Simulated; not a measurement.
This script for a relaxation of cell and ions of MgZn3S4, space group P-43m with the program's Python interface holds a mistake.

Script `run_vcrelax.py`:
```python
'''Cell relaxation of MgZn3S4.'''

import dft as az
import matplotlib.pyplot as plt
import numpy as np

def edges_and_angles(cell):
    cell = np.asarray(cell)
    a, b, c = np.linalg.norm(cell, axis=1)
    cosines = cell[1] @ cell[2] / (b * c), cell[0] @ cell[2] / (a * c), cell[0] @ cell[1] / (a * b)
    return (a, b, c, *np.degrees(np.arccos(cosines)))

lattice = az.Lattice.of(
    [5.45479947, 0.0, 0.0],
    [0.0, 5.45479947, 0.0],
    [0.0, 0.0, 5.45479947],
)
sites = [
    ('Mg', [0.5, 0.5, 0.5]),
    ('Zn', [0.0, 0.0, 0.5]),
    ('Zn', [0.0, 0.5, 0.0]),
    ('Zn', [0.5, 0.0, 0.0]),
    ('S', [0.75633474, 0.75633474, 0.24366526]),
    ('S', [0.75633474, 0.24366526, 0.75633474]),
    ('S', [0.24366526, 0.75633474, 0.75633474]),
    ('S', [0.24366526, 0.24366526, 0.24366526]),
]
cell = az.Crystal(lattice=lattice)
for symbol, position in sites:
    cell = cell.atom(symbol, position)

# only the volume may change
setup = (
    cell.calculation()
    .occupations('Fixed')
    .functional('pbesol')
    .basis(21 * az.Ha)
    .kpoints(3)
    .pseudopotentials('paw')
    .relax(force_tolerance=1e-09, max_steps=30, fix_cell=['shape'], stress_tolerance=0.1)
)
steps = []


def follow(event):
    if event['event'] != 'relax_step':
        return
    row = event['data']
    steps.append(row)
    print(f'step {row["step"]:3d}  E = {row["lagrangian_ev"]:.5f} eV  largest force component = {row["allowed_force_max_ev_ang"]:.4f} eV/A  P = {row["pressure_gpa"]:.3f} GPa')


outcome = setup.session().plan(threads=1).execute(on_event=follow)
report = outcome.report

first, last = steps[0], steps[-1]
symbols = [site.symbol for site in outcome.lattice.sites]
print(f'energy gained {first["lagrangian_ev"] - last["lagrangian_ev"]:.4f} eV in {len(steps) - 1} steps')
for label, vectors in (('before', first['cell_ang']), ('after', outcome.lattice.cell_ang)):
    print(label, 'a b c (A) {:.4f} {:.4f} {:.4f}  angles {:.2f} {:.2f} {:.2f}'.format(*edges_and_angles(vectors)), f' V = {abs(np.linalg.det(vectors)):.3f} A^3')
print('final stress xx yy zz (GPa, compression positive):', np.round(np.diag(report['stress_gpa']), 3) + 0.0)

print('relaxed fractional positions')
for site in outcome.lattice.sites:
    print(f'  {site.symbol:2s}', ' '.join(f'{v % 1:8.5f}' for v in np.round(site.position_frac, 5)))

fig, (top, bottom) = plt.subplots(2, 1, sharex=True, figsize=(4.5, 4))
top.plot([s['lagrangian_ev'] - last['lagrangian_ev'] for s in steps], 'o-')
top.set_ylabel('E - E(final) (eV)')
bottom.semilogy([max(s['allowed_force_max_ev_ang'], 1e-6) for s in steps], 's-')
bottom.set(xlabel='step', ylabel='largest force (eV/A)')
fig.tight_layout()
fig.savefig('relax.png', dpi=100)

energy = report['free_energy_ev']
print('MgZn3S4: {:.6f} eV = {:.6f} Ry = {:.6f} Ha'.format(energy, energy / 13.605693, energy / 27.211386))
print('Fermi level {:.4f} eV, {} k-points, {} symmetry operations'.format(report['fermi_energy_ev'], report['n_kpoints'], report['n_symmetry_ops']))
```

```console
$ python run_vcrelax.py
step   1  E = -15301.97796 eV  largest force component = 0.0524 eV/A  P = -0.965 GPa
step   2  E = -15301.98489 eV  largest force component = 0.0165 eV/A  P = -0.384 GPa
step   3  E = -15301.98607 eV  largest force component = 0.0012 eV/A  P = 0.005 GPa
step   4  E = -15301.98597 eV  largest force component = 0.0140 eV/A  P = 0.013 GPa
step   5  E = -15301.98607 eV  largest force component = 0.0000 eV/A  P = -0.000 GPa
step   6  E = -15301.98607 eV  largest force component = 0.0005 eV/A  P = 0.000 GPa
step   7  E = -15301.98607 eV  largest force component = 0.0000 eV/A  P = -0.000 GPa
step   8  E = -15301.98607 eV  largest force component = 0.0000 eV/A  P = -0.000 GPa
step   9  E = -15301.98607 eV  largest force component = 0.0000 eV/A  P = -0.000 GPa
step  10  E = -15301.98607 eV  largest force component = 0.0000 eV/A  P = -0.000 GPa
step  11  E = -15301.98607 eV  largest force component = 0.0000 eV/A  P = -0.000 GPa
step  12  E = -15301.98607 eV  largest force component = 0.0000 eV/A  P = -0.000 GPa
step  13  E = -15301.98607 eV  largest force component = 0.0000 eV/A  P = -0.000 GPa
step  14  E = -15301.98607 eV  largest force component = 0.0000 eV/A  P = -0.000 GPa
step  15  E = -15301.98607 eV  largest force component = 0.0000 eV/A  P = -0.000 GPa
step  16  E = -15301.98607 eV  largest force component = 0.0000 eV/A  P = -0.000 GPa
step  17  E = -15301.98607 eV  largest force component = 0.0000 eV/A  P = -0.000 GPa
step  18  E = -15301.98607 eV  largest force component = 0.0000 eV/A  P = -0.000 GPa
step  19  E = -15301.98607 eV  largest force component = 0.0000 eV/A  P = -0.000 GPa
step  20  E = -15301.98607 eV  largest force component = 0.0000 eV/A  P = -0.000 GPa
step  21  E = -15301.98607 eV  largest force component = 0.0000 eV/A  P = -0.000 GPa
step  22  E = -15301.98607 eV  largest force component = 0.0000 eV/A  P = -0.000 GPa
step  23  E = -15301.98607 eV  largest force component = 0.0000 eV/A  P = -0.000 GPa
step  24  E = -15301.98607 eV  largest force component = 0.0000 eV/A  P = -0.000 GPa
step  25  E = -15301.98607 eV  largest force component = 0.0000 eV/A  P = -0.000 GPa
step  26  E = -15301.98607 eV  largest force component = 0.0000 eV/A  P = -0.000 GPa
step  27  E = -15301.98607 eV  largest force component = 0.0000 eV/A  P = -0.000 GPa
step  28  E = -15301.98607 eV  largest force component = 0.0000 eV/A  P = -0.000 GPa
step  29  E = -15301.98607 eV  largest force component = 0.0000 eV/A  P = -0.000 GPa
Traceback (most recent call last):
  File "run_vcrelax.py", line 53, in <module>
    outcome = setup.session().plan(threads=1).execute(on_event=follow)
dft.NonConvergedError: variable-cell relaxation stalled after 29 steps at max|allowed force component| = 2.60e-7 eV/Å and largest principal stress residual = 5.39e-7 GPa on the free part of the cell. The steepest-descent line search rejected every trial down to 6.3e-12 Å displacement and 2.5e-13 strain, where the enthalpy objective changed by +3.82e-11 eV while forces and stress predict -1.17e-17 eV. More steps can't fix this, so tighten `scf.convergence` (under a hybrid functional `scf.exx.energy_threshold` too), narrow the smearing (`scf.occupations.width`), refine the k-mesh (`kpoints`) and, where the input allows it, the basis (`basis.ecutwfc`); on support functions, whose energy steps where a tile of their grid comes into a function's region or empty sites are laid anew, set a coarser threshold on the stress
The last result that the run could keep is in <dir> where next_state_free_energy_ev on a file's second line is a number, the run has left its state, where lower_state_in_no_save there is true it has gone on to a lower one that no save has, where lower_state_not_kept there is true it has shown a lower one that it does not keep, where withdrawn there is true it has taken that telling back, where relaxation_convergence_pending there is true the relaxation had not been seen to end on it, where checkpoint_pending there is true a resume need not go on from it, and where ended_on there is non_converged, with further_exchange_loops ahead (goes_on_to, as later_telling there has it, where it stands), the run gives no result, that one neither; one whose goes_on_to is unconverged_end is of a structure not shown to be relaxed.
```

Why does it end like this?

The fault: force tolerance out of reach. The change:

```diff
--- before
+++ after
@@ -39,3 +39,3 @@
     .pseudopotentials('paw')
-    .relax(force_tolerance=1e-09, max_steps=30, fix_cell=['shape'], stress_tolerance=0.1)
+    .relax(force_tolerance=0.01, max_steps=30, fix_cell=['shape'], stress_tolerance=0.1)
 )
```

The mended script runs so:

```console
$ python run_vcrelax.py
step   1  E = -15301.97796 eV  largest force component = 0.0524 eV/A  P = -0.965 GPa
step   2  E = -15301.98489 eV  largest force component = 0.0165 eV/A  P = -0.384 GPa
step   3  E = -15301.98607 eV  largest force component = 0.0012 eV/A  P = 0.005 GPa
step   4  E = -15301.98602 eV  largest force component = 0.0012 eV/A  P = 0.005 GPa
energy gained 0.0081 eV in 3 steps
before a b c (A) 5.4548 5.4548 5.4548  angles 90.00 90.00 90.00  V = 162.307 A^3
after a b c (A) 5.4301 5.4301 5.4301  angles 90.00 90.00 90.00  V = 160.115 A^3
final stress xx yy zz (GPa, compression positive): [0.005 0.005 0.005]
relaxed fractional positions
  Mg  0.50000  0.50000  0.50000
  Zn  0.00000  0.00000  0.50000
  Zn  0.00000  0.50000  0.00000
  Zn  0.50000  0.00000  0.00000
  S   0.75717  0.75717  0.24283
  S   0.75717  0.24283  0.75717
  S   0.24283  0.75717  0.75717
  S   0.24283  0.24283  0.24283
MgZn3S4: -15301.986020 eV = -1124.675239 Ry = -562.337619 Ha
Fermi level 5.2517 eV, 4 k-points, 24 symmetry operations
```

Caveats:
- Total energies depend on the potentials; only differences at equal settings carry meaning. A total without «per atom» is that of the cell as typed.
- The Fermi level of a run with fixed occupations marks the highest occupied state on its mesh, not mid-gap.
- The zero of the levels is a convention of the potentials, so an absolute Fermi energy is no work function.
- Energies along a relaxation are free energies. Rows at an unchanged volume are solved on a plane-wave basis chosen afresh for that cell, so the energy jumps there and such rows are no steps of the walk.
- This cell is a computed structure, which may not be the phase found in nature.
- Timing: 8.4 s on 1 thread of Intel(R) Xeon(R) 6975P-C (Granite Rapids), with other jobs on the host, peak memory 0.55 GiB.

(Lines on the test bed's own set-up are left out of the output.)
